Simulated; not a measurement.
# AgPPd5: one candidate structure, part 2 of 3

Aim: relax AgPPd5 from this start, structure listed in a database for this formula (P4/mmm, No. 123), and see where it ends.

DFT r2SCAN, scalar-relativistic, plane waves, PAW.

### 4 Full relaxation

Input file input.yaml:

```yaml
crystal:
  lattice:
    - [3.9293312448, 0.0, 0.0]
    - [0.0, 3.9293312448, 0.0]
    - [0.0, 0.0, 6.9154681965]
  atoms:
    - { symbol: Ag, position: [0.5, 0.5, 0.0] }
    - { symbol: P, position: [0.0, 0.0, 0.5] }
    - { symbol: Pd, position: [0.0, 0.0, 0.0] }
    - { symbol: Pd, position: [0.5, 0.0, 0.7016434475] }
    - { symbol: Pd, position: [0.0, 0.5, 0.7016434475] }
    - { symbol: Pd, position: [0.5, 0.0, 0.2983565525] }
    - { symbol: Pd, position: [0.0, 0.5, 0.2983565525] }
basis:
  ecutwfc: 500
kpoints:
  mp_grid: { grid: [10, 10, 6] }
hamiltonian:
  xc: r2scan
scf:
  occupations: { method: gaussian, width: 0.1 }
output:
  forces: true
  stress: true
  eigenvalues: true
relax:
  adjacent_minimum: "off"
  f_tol: 0.01
  max_steps: 80
  cell: { stress_tol: 0.05 }
```

Launch:

```
$ dft run input.yaml --threads 1 --pin off --max-ram 2560MiB --backend cpu --events-out ev --progress --plain --runs-dir out
```

Log:

```text
Warning: RAYON_NUM_THREADS=1 ignored (pool sized by the plan → 1); use --threads N
Engine: dft, aarch64-unknown-linux-gnu
Pseudopotentials: kind: paw
Pseudopotential: Ag, paw, valence charge 19, recommended cutoff 500 eV (meta_gga), Ag.paw
Pseudopotential: P, paw, valence charge 5, recommended cutoff 500 eV (meta_gga), P.paw
Pseudopotential: Pd, paw, valence charge 18, recommended cutoff 500 eV (meta_gga), Pd.paw
Functional definition: r2SCAN
  parameter k0 = 0.174
  parameter k1 = 0.065
  parameter a1 = 4.9479
  exchange = r2scan_x(k0 = k0, k1 = k1, a1 = a1)
  correlation = r2scan_c
Crystal: 7 atoms, lattice volume = 106.772 Å³
Basis set: ecut = 500 eV, 2697 PW (Γ), exchange–correlation on 120×120×216 points (64 copies of the dense FFT grid, shifted against one another)
Bands: 69, of which v1, the nominal top of the filled ones, is band 57 counted from 1 (56 counted from 0)
Symmetry: 16 space group operations
Space group: P4/mmm (ITA 123), of the structure as read, at distance tolerance 4.7e-5 Å
k-points: 84 of 600
Non-local potential: Ag, projectors of the file, l = 0: 3, l = 1: 2, l = 2: 2, l = 3: 1
Non-local potential: P, projectors of the file, l = 0: 2, l = 1: 2, l = 2: 2
Non-local potential: Pd, projectors of the file, l = 0: 2, l = 1: 2, l = 2: 2, l = 3: 1
PAW form: soft (Blöchl's): semilocal exchange-correlation on the pseudo side does not see the compensation charge
PAW frozen core: Ag, regenerated for the run's functional (the file was generated under x = pbe(κ = 0.804, μ = 0.2195149727645171), c = pbe(β = 0.06672455060314922))
PAW frozen core: P, regenerated for the run's functional (the file was generated under x = pbe(κ = 0.804, μ = 0.2195149727645171), c = pbe(β = 0.06672455060314922))
PAW frozen core: Pd, regenerated for the run's functional (the file was generated under x = pbe(κ = 0.804, μ = 0.2195149727645171), c = pbe(β = 0.06672455060314922))
PAW one-centre angular grid: Ag, 590 points (default); XC on 160 Gauss nodes
PAW one-centre angular grid: P, 302 points (default); XC on 160 Gauss nodes
PAW one-centre angular grid: Pd, 590 points (default); XC on 160 Gauss nodes
Initial density: superposition of atomic densities (neutral atoms: chi_scale 0, normalization atom), corrected by the library's trained network
Initial wavefunctions: pseudopotential atomic-orbital guess
Functional: x = r2scan, c = r2scan; τ floored in thin density (d = 2e-4 eV/Å³)
SCF iter   1: F=—  HF=-43294.144078 eV  |F-HF|=—  |Δ(HF+E_count)|=         —  Δρ=1.92e-2  dr2=3.59e-1  dr2_τ=5.47e-2  ethr=1.77e-3  ⟨swp⟩=6.0  Hψ=22462  notcnv=0  defer=69
preconditioner: auto → Kerker (q_TF=auto, 2.758 Å⁻¹)  [metal: Δε(μ)=0.041 eV  Ē_g=9.417 eV  σ=0.100 eV  W_gap=0.23  n_scr=38 (ndim 8)  ℏωp=29.2 eV  f_vac=0.008  D(μ)=2.15/eV (n_scr^D=16)]
SCF iter   2: F=—  HF=-43294.152954 eV  |F-HF|=—  |Δ(HF+E_count)|=   8.88e-3  Δρ=8.28e-3  dr2=3.10e-2  dr2_τ=8.15e-3  ethr=3.15e-4  ⟨swp⟩=2.1  Hψ=8689  notcnv=0  defer=436
SCF iter   3: F=—  HF=-43294.155583 eV  |F-HF|=—  |Δ(HF+E_count)|=   2.63e-3  Δρ=4.02e-3  dr2=1.26e-2  dr2_τ=9.07e-4  ethr=2.72e-5  ⟨swp⟩=2.0  Hψ=8316  notcnv=0  defer=436
SCF iter   4: F=—  HF=-43294.154942 eV  |F-HF|=—  |Δ(HF+E_count)|=   6.41e-4  Δρ=1.09e-3  dr2=1.78e-3  dr2_τ=1.38e-4  ethr=1.11e-5  ⟨swp⟩=2.2  Hψ=7080  notcnv=0  defer=436
SCF iter   5: F=—  HF=-43294.154994 eV  |F-HF|=—  |Δ(HF+E_count)|=   5.21e-5  Δρ=5.03e-4  dr2=3.80e-4  dr2_τ=2.02e-5  ethr=1.56e-6  ⟨swp⟩=2.2  Hψ=7393  notcnv=0  defer=436
SCF iter   6: F=—  HF=-43294.155093 eV  |F-HF|=—  |Δ(HF+E_count)|=   9.96e-5  Δρ=1.87e-4  dr2=5.47e-5  dr2_τ=2.54e-6  ethr=3.33e-7  ⟨swp⟩=2.0  Hψ=8090  notcnv=0  defer=436
SCF iter   7: F=—  HF=-43294.155111 eV  |F-HF|=—  |Δ(HF+E_count)|=   1.79e-5  Δρ=7.60e-5  dr2=6.45e-6  dr2_τ=5.44e-7  ethr=4.80e-8  ⟨swp⟩=2.0  Hψ=9603  notcnv=0  defer=436
SCF iter   8: F=—  HF=-43294.155113 eV  |F-HF|=—  |Δ(HF+E_count)|=   1.90e-6  Δρ=2.32e-5  dr2=9.11e-7  dr2_τ=1.85e-8  ethr=5.66e-9  ⟨swp⟩=2.0  Hψ=9618  notcnv=0  defer=436
SCF iter   9: F=—  HF=-43294.155113 eV  |F-HF|=—  |Δ(HF+E_count)|=   2.72e-7  Δρ=1.09e-5  dr2=3.00e-7  dr2_τ=8.88e-9  ethr=7.99e-10  ⟨swp⟩=2.0  Hψ=8107  notcnv=0  defer=436
SCF iter  10: F=-43294.155113 eV  HF=-43294.155113 eV  |F-HF|=4.33e-9  |Δ(HF+E_count)|=   2.28e-8  Δρ=2.18e-6  dr2=1.17e-8  dr2_τ=4.78e-10  ethr=8.77e-11  ⟨swp⟩=10.9  Hψ=26006  notcnv=0
SCF 1 converged in 10 iterations: F = -43294.155113 eV  dr2 = 1.17e-8
relax step   1: F+E_penalty+E_count = -43294.15511333 eV  Δ(F+E_penalty+E_count) = +0.000e0 eV  max|allowed force component| = 8.426e-2 eV/Å  Δτ_max = 0.0000 Å  P = +0.186 GPa  Ω = 106.772 Å³  (10 SCF iters, dr2 threshold 1.00e-7 eV, accepted)
Crystal: 7 atoms, lattice volume = 107.282 Å³
Basis set: ecut = 500 eV, 2713 PW (Γ), exchange–correlation on 120×120×216 points (64 copies of the dense FFT grid, shifted against one another)
Initial density: handed on by an earlier stage of this run
Initial wavefunctions: those handed on with the density
iter 1 solved again at ethr=1.80e-6 eV; its pass at ethr=3.10e-3 eV (dr2=2.05e-3 eV) is discarded
SCF iter   1: F=—  HF=-43294.119078 eV  |F-HF|=—  |Δ(HF+E_count)|=         —  Δρ=1.58e-3  dr2=2.16e-3  dr2_τ=5.05e-2  ethr=1.80e-6  ⟨swp⟩=2.4  Hψ=23832  notcnv=0
preconditioner: auto → Kerker (q_TF=auto, 2.756 Å⁻¹)  [metal: Δε(μ)=0.035 eV  Ē_g=9.322 eV  σ=0.100 eV  W_gap=0.20  n_scr=38 (ndim 8)  ℏωp=29.1 eV  f_vac=0.009  D(μ)=2.27/eV (n_scr^D=16)]
SCF iter   2: F=—  HF=-43294.155257 eV  |F-HF|=—  |Δ(HF+E_count)|=   3.62e-2  Δρ=1.11e-3  dr2=1.31e-3  dr2_τ=1.14e-4  ethr=1.80e-6  ⟨swp⟩=2.0  Hψ=10525  notcnv=0
SCF iter   3: F=—  HF=-43294.155147 eV  |F-HF|=—  |Δ(HF+E_count)|=   1.10e-4  Δρ=7.11e-4  dr2=6.16e-4  dr2_τ=1.91e-5  ethr=1.15e-6  ⟨swp⟩=1.2  Hψ=5813  notcnv=0
SCF iter   4: F=—  HF=-43294.155108 eV  |F-HF|=—  |Δ(HF+E_count)|=   3.89e-5  Δρ=2.69e-4  dr2=9.42e-5  dr2_τ=1.00e-5  ethr=5.40e-7  ⟨swp⟩=2.5  Hψ=8140  notcnv=0
SCF iter   5: F=—  HF=-43294.155129 eV  |F-HF|=—  |Δ(HF+E_count)|=   2.05e-5  Δρ=1.02e-4  dr2=1.24e-5  dr2_τ=1.83e-6  ethr=8.26e-8  ⟨swp⟩=2.0  Hψ=8444  notcnv=0
SCF iter   6: F=—  HF=-43294.155129 eV  |F-HF|=—  |Δ(HF+E_count)|=   1.89e-7  Δρ=2.69e-5  dr2=1.02e-6  dr2_τ=4.45e-8  ethr=1.09e-8  ⟨swp⟩=2.0  Hψ=7000  notcnv=0
SCF iter   7: F=-43294.155129 eV  HF=-43294.155129 eV  |F-HF|=9.41e-8  |Δ(HF+E_count)|=   2.56e-7  Δρ=9.96e-6  dr2=1.90e-7  dr2_τ=6.44e-9  ethr=3.89e-10  ⟨swp⟩=7.4  Hψ=23283  notcnv=0
SCF 2 converged in 7 iterations: F = -43294.155129 eV  dr2 = 1.90e-7
relax step   2: F+E_penalty+E_count = -43294.15512869 eV  Δ(F+E_penalty+E_count) = -1.536e-5 eV  max|allowed force component| = 2.804e-2 eV/Å  Δτ_max = 0.0100 Å  P = -0.472 GPa  Ω = 107.282 Å³  energy of the carried Pulay correction = -6.810e-4 eV  (7 SCF iters, dr2 threshold 4.44e-7 eV, accepted)
Crystal: 7 atoms, lattice volume = 106.924 Å³
iter 1 solved again at ethr=5.44e-7 eV; its pass at ethr=3.10e-3 eV (dr2=6.20e-4 eV) is discarded
SCF iter   1: F=—  HF=-43294.152283 eV  |F-HF|=—  |Δ(HF+E_count)|=         —  Δρ=7.50e-4  dr2=6.71e-4  dr2_τ=4.05e-3  ethr=5.44e-7  ⟨swp⟩=2.0  Hψ=22272  notcnv=0
preconditioner: auto → Kerker (q_TF=auto, 2.758 Å⁻¹)  [metal: Δε(μ)=0.017 eV  Ē_g=9.342 eV  σ=0.100 eV  W_gap=0.10  n_scr=38 (ndim 8)  ℏωp=29.2 eV  f_vac=0.008  D(μ)=2.24/eV (n_scr^D=16)]
SCF iter   2: F=—  HF=-43294.156246 eV  |F-HF|=—  |Δ(HF+E_count)|=   3.96e-3  Δρ=3.95e-4  dr2=1.30e-4  dr2_τ=2.65e-5  ethr=5.44e-7  ⟨swp⟩=2.0  Hψ=10143  notcnv=0
SCF iter   3: F=—  HF=-43294.156238 eV  |F-HF|=—  |Δ(HF+E_count)|=   7.62e-6  Δρ=2.07e-4  dr2=3.94e-5  dr2_τ=2.28e-6  ethr=1.14e-7  ⟨swp⟩=2.5  Hψ=8221  notcnv=0
SCF iter   4: F=—  HF=-43294.156240 eV  |F-HF|=—  |Δ(HF+E_count)|=   1.67e-6  Δρ=7.64e-5  dr2=7.78e-6  dr2_τ=1.01e-6  ethr=3.45e-8  ⟨swp⟩=2.0  Hψ=8340  notcnv=0
SCF iter   5: F=—  HF=-43294.156240 eV  |F-HF|=—  |Δ(HF+E_count)|=   2.53e-7  Δρ=4.23e-5  dr2=2.03e-6  dr2_τ=1.60e-7  ethr=6.82e-9  ⟨swp⟩=2.0  Hψ=8815  notcnv=0
SCF iter   6: F=-43294.156239 eV  HF=-43294.156240 eV  |F-HF|=1.58e-7  |Δ(HF+E_count)|=   2.49e-7  Δρ=1.30e-5  dr2=2.83e-7  dr2_τ=7.57e-9  ethr=5.89e-10  ⟨swp⟩=6.3  Hψ=22714  notcnv=0
SCF 3 converged in 6 iterations: F = -43294.156239 eV  dr2 = 2.83e-7
relax step   3: F+E_penalty+E_count = -43294.15623942 eV  Δ(F+E_penalty+E_count) = -1.111e-3 eV  max|allowed force component| = 5.440e-3 eV/Å  Δτ_max = 0.0024 Å  P = +0.050 GPa  Ω = 106.924 Å³  energy of the carried Pulay correction = -2.036e-4 eV  (6 SCF iters, dr2 threshold 6.71e-7 eV, accepted)
Crystal: 7 atoms, lattice volume = 106.953 Å³
iter 1 solved again at ethr=3.46e-9 eV; its pass at ethr=3.10e-3 eV (dr2=3.94e-6 eV) is discarded
SCF iter   1: F=—  HF=-43294.156170 eV  |F-HF|=—  |Δ(HF+E_count)|=         —  Δρ=6.25e-5  dr2=4.26e-6  dr2_τ=5.28e-5  ethr=3.46e-9  ⟨swp⟩=3.0  Hψ=22247  notcnv=0
preconditioner: auto → Kerker (q_TF=auto, 2.757 Å⁻¹)  [metal: Δε(μ)=0.018 eV  Ē_g=9.341 eV  σ=0.100 eV  W_gap=0.10  n_scr=38 (ndim 8)  ℏωp=29.2 eV  f_vac=0.009  D(μ)=2.23/eV (n_scr^D=16)]
SCF iter   2: F=—  HF=-43294.156212 eV  |F-HF|=—  |Δ(HF+E_count)|=   4.18e-5  Δρ=3.53e-5  dr2=9.30e-7  dr2_τ=1.21e-7  ethr=3.46e-9  ⟨swp⟩=2.0  Hψ=10514  notcnv=0
SCF iter   3: F=—  HF=-43294.156212 eV  |F-HF|=—  |Δ(HF+E_count)|=   6.83e-8  Δρ=2.06e-5  dr2=3.67e-7  dr2_τ=1.80e-8  ethr=8.16e-10  ⟨swp⟩=1.9  Hψ=6338  notcnv=0
SCF iter   4: F=—  HF=-43294.156212 eV  |F-HF|=—  |Δ(HF+E_count)|=   1.26e-8  Δρ=2.87e-6  dr2=1.74e-8  dr2_τ=3.21e-9  ethr=3.22e-10  ⟨swp⟩=2.0  Hψ=8550  notcnv=0
SCF iter   5: F=-43294.156212 eV  HF=-43294.156212 eV  |F-HF|=3.22e-9  |Δ(HF+E_count)|=   1.86e-9  Δρ=2.14e-6  dr2=5.51e-9  dr2_τ=6.32e-10  ethr=1.50e-11  ⟨swp⟩=5.4  Hψ=21652  notcnv=0
SCF 4 converged in 5 iterations: F = -43294.156212 eV  dr2 = 5.51e-9
relax step   4: F+E_penalty+E_count = -43294.15621157 eV  Δ(F+E_penalty+E_count) = +2.785e-5 eV  max|allowed force component| = 3.869e-4 eV/Å  Δτ_max = 0.0003 Å  P = +0.001 GPa  Ω = 106.953 Å³  energy of the carried Pulay correction = -2.421e-4 eV  (5 SCF iters, dr2 threshold 1.71e-8 eV, accepted)
Initial wavefunctions: pseudopotential atomic-orbital guess (no wavefunctions were taken with the density)
iter 1 solved again at ethr=2.42e-7 eV; its pass at ethr=3.10e-3 eV (dr2=2.76e-4 eV) is discarded
SCF iter   1: F=—  HF=-43294.156451 eV  |F-HF|=—  |Δ(HF+E_count)|=         —  Δρ=2.03e-5  dr2=2.41e-8  dr2_τ=1.06e-7  ethr=2.42e-7  ⟨swp⟩=3.1  Hψ=37587  notcnv=0
eigensolver tolerance schedule: the retry pair's looser diagonalisation over-reported the residual by 11477.15 of it (diagonalisation noise at 8.68 of the residual, at the tolerance the schedule requests for it); recorded, not acted on — ethr = c·dr2/N_el stays at c = 1.0e-1
SCF iter   2: F=—  HF=-43294.156456 eV  |F-HF|=—  |Δ(HF+E_count)|=   5.22e-6  Δρ=1.04e-5  dr2=8.01e-9  dr2_τ=4.03e-8  ethr=2.11e-11  ⟨swp⟩=3.7  Hψ=13395  notcnv=0
SCF iter   3: F=—  HF=-43294.156457 eV  |F-HF|=—  |Δ(HF+E_count)|=   5.81e-7  Δρ=1.57e-6  dr2=1.54e-9  dr2_τ=7.69e-10  ethr=7.03e-12  ⟨swp⟩=2.0  Hψ=8579  notcnv=0
SCF iter   4: F=—  HF=-43294.156457 eV  |F-HF|=—  |Δ(HF+E_count)|=   6.20e-9  Δρ=4.13e-7  dr2=7.32e-10  dr2_τ=2.35e-11  ethr=1.35e-12  ⟨swp⟩=2.0  Hψ=8304  notcnv=0
SCF iter   5: F=—  HF=-43294.156457 eV  |F-HF|=—  |Δ(HF+E_count)|=  5.09e-11  Δρ=2.81e-7  dr2=2.22e-10  dr2_τ=1.19e-11  ethr=1.00e-12  ⟨swp⟩=1.1  Hψ=5801  notcnv=0
SCF iter   6: F=-43294.156457 eV  HF=-43294.156457 eV  |F-HF|=0.00e0  |Δ(HF+E_count)|=  3.64e-11  Δρ=1.19e-7  dr2=2.29e-11  dr2_τ=2.97e-12  ethr=1.00e-12  ⟨swp⟩=7.2  Hψ=22723  notcnv=0
SCF 5 converged in 6 iterations: F = -43294.156457 eV  dr2 = 2.29e-11
relax step   5: F+E_penalty+E_count = -43294.15645679 eV  Δ(F+E_penalty+E_count) = -2.452e-4 eV  max|allowed force component| = 3.845e-4 eV/Å  Δτ_max = 0.0000 Å  P = +0.002 GPa  Ω = 106.953 Å³  stress off target by 1.10e-2 GPa  SCF on the basis re-selected at this cell (its energy is not comparable with the rows above)  (6 SCF iters)
basis re-selected at this cell: Δ(F+E_penalty+E_count) = -2.452e-4 eV, ΔP = +0.002 GPa vs the last step (what re-selecting the basis moved, of the pressure what is left beyond the Pulay correction that the steps carried, after the strain that the cell walked since its last selection, with what the two solves' SCF thresholds leave and, on support functions, any second-order correction that the steps lacked; it is no measure of the basis error at this ecutwfc). This SCF's stress stands 1.10e-2 GPa from its target on what of the cell is left free (relax.cell.stress_tol is 5.00e-2 GPa) and its largest allowed force component is 3.84e-4 eV/Å (relax.f_tol is 1.00e-2 eV/Å): within both
SCF converged after 6 iterations
Free energy (F): -43294.156457 eV
Harris-Foulkes:  -43294.156457 eV  (|F-HF|=0.00e0)
Internal energy: -43294.145298 eV  (E = F + TS)
E sigma→0 (E₀):  -43294.150878 eV
Entropy (-TS):   -0.011158 eV (-1.594 meV/atom)
Fermi energy:    17.696722 eV
--- Per-component energies (eV) ---
  E_band       = -1147.307480
  E_kinetic    = 3182.825835
  E_local      = -12368.012108  (includes V_loc(G=0)·N_el)
  E_nonlocal   = 1202.500681
  E_hartree    = 5199.651348
  E_xc         = -1040.793279
  E_vxc        = -1494.892520  (∫ρ·V_xc dr)
  E_paw        = -23360.614281  (= ΣΔE_a)
  E_vpaw       = -2177.032101  (= ΣTr[D̂ρ^β])
  E_aug_tail   = 0.000595  (compensation charges beyond the density's cutoff)
  E_vtau       = 107.999516  (kinetic-family band-sum trace: ∫τ·v_τ [+ j·A + Jᵃ·Aᵃ] dr)
  E_ewald      = -16106.843504
  E_core_change = -2.860586  (= ΣΔE_core)
  E_smearing   = -0.011158  (= −TS)
  E_closure    = -0.000000  (closes the sum)
  Σ components = -43294.156457   (vs F -43294.156457, Δ=0.00e0)
--- Forces (eV/Å), atoms counted from 1 ---
  atom   1  Ag     0.00000000    -0.00000000    -0.00000000
  atom   2  P     -0.00000000     0.00000000     0.00000000
  atom   3  Pd     0.00000000     0.00000000     0.00000000
  atom   4  Pd     0.00000000     0.00000000     0.00038448
  atom   5  Pd     0.00000000     0.00000000     0.00038448
  atom   6  Pd     0.00000000     0.00000000    -0.00038448
  atom   7  Pd    -0.00000000     0.00000000    -0.00038448
  max |Σ_I F_I| component: 8.67e-19 eV/Å
--- Stress (GPa, compression-positive) ---
       -0.002434      -0.000000       0.000000
       -0.000000      -0.002434       0.000000
        0.000000       0.000000       0.010969
  P = ⅓ Tr σ = 0.0020 GPa (0.020 kbar)
--- Band table (eV; the first three rows and the last of 84) ---
  k-point 0: bands = ["-76.2117", "-69.0448", "-69.0356", "-69.0098", "-69.0010", "-68.1786", "-38.8329", "-38.8306", "-38.8306", "-34.1432", "-34.1432", "-34.1284", "-34.1284", "-34.0162", "-33.9706", "-33.9089", "-33.8645", "-33.7576", "-33.7576", "-33.7487", "-33.7487", "-33.1032", "-33.1032", "-33.1013", "4.7629", "10.2267", "11.6282", "11.6282", "11.6590", "12.1837", "12.2963", "12.3561", "12.7252", "12.7252", "13.0274", "13.2513", "13.3932", "13.4461", "14.6669", "14.6669", "14.8176", "14.9033", "15.2392", "15.2392", "16.1883", "16.2369", "16.3350", "16.3350", "16.4206", "16.4542", "16.6433", "16.7417", "16.8427", "16.8427", "17.2575", "17.4906", "17.5323", "18.2366", "18.2366", "20.9879", "22.0347", "23.8311", "24.5369", "24.5369", "24.8449", "24.8449", "27.4039", "28.4007", "28.4260"]
  k-point 1: bands = ["-76.2117", "-69.0447", "-69.0357", "-69.0098", "-69.0010", "-68.1786", "-38.8329", "-38.8306", "-38.8306", "-34.1428", "-34.1428", "-34.1289", "-34.1289", "-34.0173", "-33.9705", "-33.9077", "-33.8647", "-33.7577", "-33.7577", "-33.7486", "-33.7486", "-33.1032", "-33.1032", "-33.1015", "4.7725", "10.1347", "11.5740", "11.5740", "11.7211", "12.2261", "12.3290", "12.3791", "12.8533", "12.8533", "13.0263", "13.1399", "13.3195", "13.5357", "14.5886", "14.5886", "14.7914", "14.8959", "15.3877", "15.3877", "16.0786", "16.0786", "16.1226", "16.1227", "16.4353", "16.5078", "16.6744", "16.6744", "16.7120", "17.0056", "17.2580", "17.4907", "17.5322", "18.6648", "18.6648", "20.5379", "22.3071", "23.5859", "23.5859", "23.8340", "25.8079", "25.8079", "27.4485", "28.0234", "28.2562"]
  k-point 2: bands = ["-76.2117", "-69.0447", "-69.0358", "-69.0098", "-69.0010", "-68.1786", "-38.8329", "-38.8306", "-38.8306", "-34.1418", "-34.1418", "-34.1298", "-34.1298", "-34.0193", "-33.9702", "-33.9052", "-33.8650", "-33.7578", "-33.7578", "-33.7485", "-33.7485", "-33.1032", "-33.1032", "-33.1020", "4.7919", "9.9686", "11.4856", "11.4856", "11.8579", "12.3197", "12.4125", "12.4350", "12.9266", "12.9867", "13.1172", "13.1172", "13.2054", "13.6352", "14.4813", "14.4813", "14.5646", "15.0343", "15.5718", "15.5718", "15.7284", "15.7284", "16.0528", "16.2198", "16.3766", "16.4004", "16.4004", "16.5156", "16.9760", "17.2591", "17.2760", "17.4910", "17.5320", "19.4291", "19.4291", "19.8342", "22.6032", "22.6032", "22.6240", "23.8399", "26.8901", "26.8901", "27.5619", "27.6501", "28.1757"]
  k-point 83: bands = ["-76.2116", "-69.0271", "-69.0271", "-69.0182", "-69.0182", "-68.1787", "-38.8329", "-38.8325", "-38.8325", "-34.2454", "-34.2240", "-33.9997", "-33.9923", "-33.9923", "-33.9891", "-33.8978", "-33.8878", "-33.8878", "-33.8877", "-33.6723", "-33.6640", "-33.1030", "-33.1030", "-33.1018", "5.5648", "11.0927", "11.0927", "12.2822", "13.0184", "13.1159", "13.1841", "13.1841", "13.1936", "13.4056", "13.4056", "13.4256", "13.7629", "13.7629", "13.8579", "14.2336", "14.7682", "15.0478", "15.2191", "15.2191", "15.2264", "15.2264", "15.3405", "15.5984", "15.5984", "15.9037", "16.1132", "16.1132", "16.4479", "16.6619", "16.8988", "17.7033", "17.9559", "18.3140", "18.3140", "19.4225", "19.4225", "20.2843", "23.8211", "24.1157", "25.8791", "25.8791", "25.9738", "25.9738", "26.7202"]
--- Relaxed structure (4 steps of the walk, 4 accepted, 1 SCFs on fresh bases) ---
  F+E_penalty+E_count = -43294.15645679 eV   max|allowed force component| = 3.845e-4 eV/Å   (the final SCF, on the basis selected at the relaxed cell)
  cell:  # Å, volume = 106.9533 Å³
    - [3.929182591573649, 3.987917623471084e-35, 0.0]
    - [3.987917623471084e-35, 3.929182591573649, 0.0]
    - [0.0, 0.0, 6.927710936447177]
  atoms:
    - { symbol: Ag, position: [0.49999999999999994, 0.49999999999999994, -6.159186271404357e-20] }
    - { symbol: P, position: [4.007019568858957e-36, 3.0770628088507343e-37, 0.5] }
    - { symbol: Pd, position: [-3.842909552386917e-36, 3.077062808850735e-37, -6.159186271404357e-20] }
    - { symbol: Pd, position: [0.49999999999999994, -2.735166941200702e-38, 0.7005765053609486] }
    - { symbol: Pd, position: [1.709479338250409e-36, 0.49999999999999994, 0.7005765053609486] }
    - { symbol: Pd, position: [0.49999999999999994, -4.102750411800986e-37, 0.29942349463905144] }
    - { symbol: Pd, position: [2.571056924728614e-36, 0.49999999999999994, 0.29942349463905144] }
```

Wall time 5.6 min (1 thread of Arm Neoverse V2, shared host); peak memory 0.93 GiB.

Relaxation path:

| step | E - E(step 1) (eV/cell) | largest force component (eV/Å) | pressure (GPa) | volume (Å³) |
| --- | --- | --- | --- | --- |
| 1 | 0.0000 | 0.0843 | 0.19 | 106.77 |
| 2 | 0.0000 | 0.0280 | -0.47 | 107.28 |
| 3 | -0.0011 | 0.0054 | 0.05 | 106.92 |
| 4 | -0.0011 | 0.0004 | 0.00 | 106.95 |
| 5 | -0.0013 | 0.0004 | 0.00 | 106.95 |

Step 1 is the start. Step 5 repeats the geometry before it on a plane-wave basis chosen anew for that cell, so its energy need not be comparable with the rows above.

|  | before | after | change |
| --- | --- | --- | --- |
| a (Å) | 3.929 | 3.929 | 0.0 % |
| b (Å) | 3.929 | 3.929 | 0.0 % |
| c (Å) | 6.915 | 6.928 | +0.2 % |
| volume (Å³/atom) | 15.25 | 15.28 | +0.2 % |
| shortest distance (Å) | 2.409 | 2.406 | -0.1 % |
| space group (0.01 Å) | P4/mmm | P4/mmm | same |

The run keeps the 16 symmetry operations of the start, so it could not have lowered the symmetry.

[end of part 2 of 3]
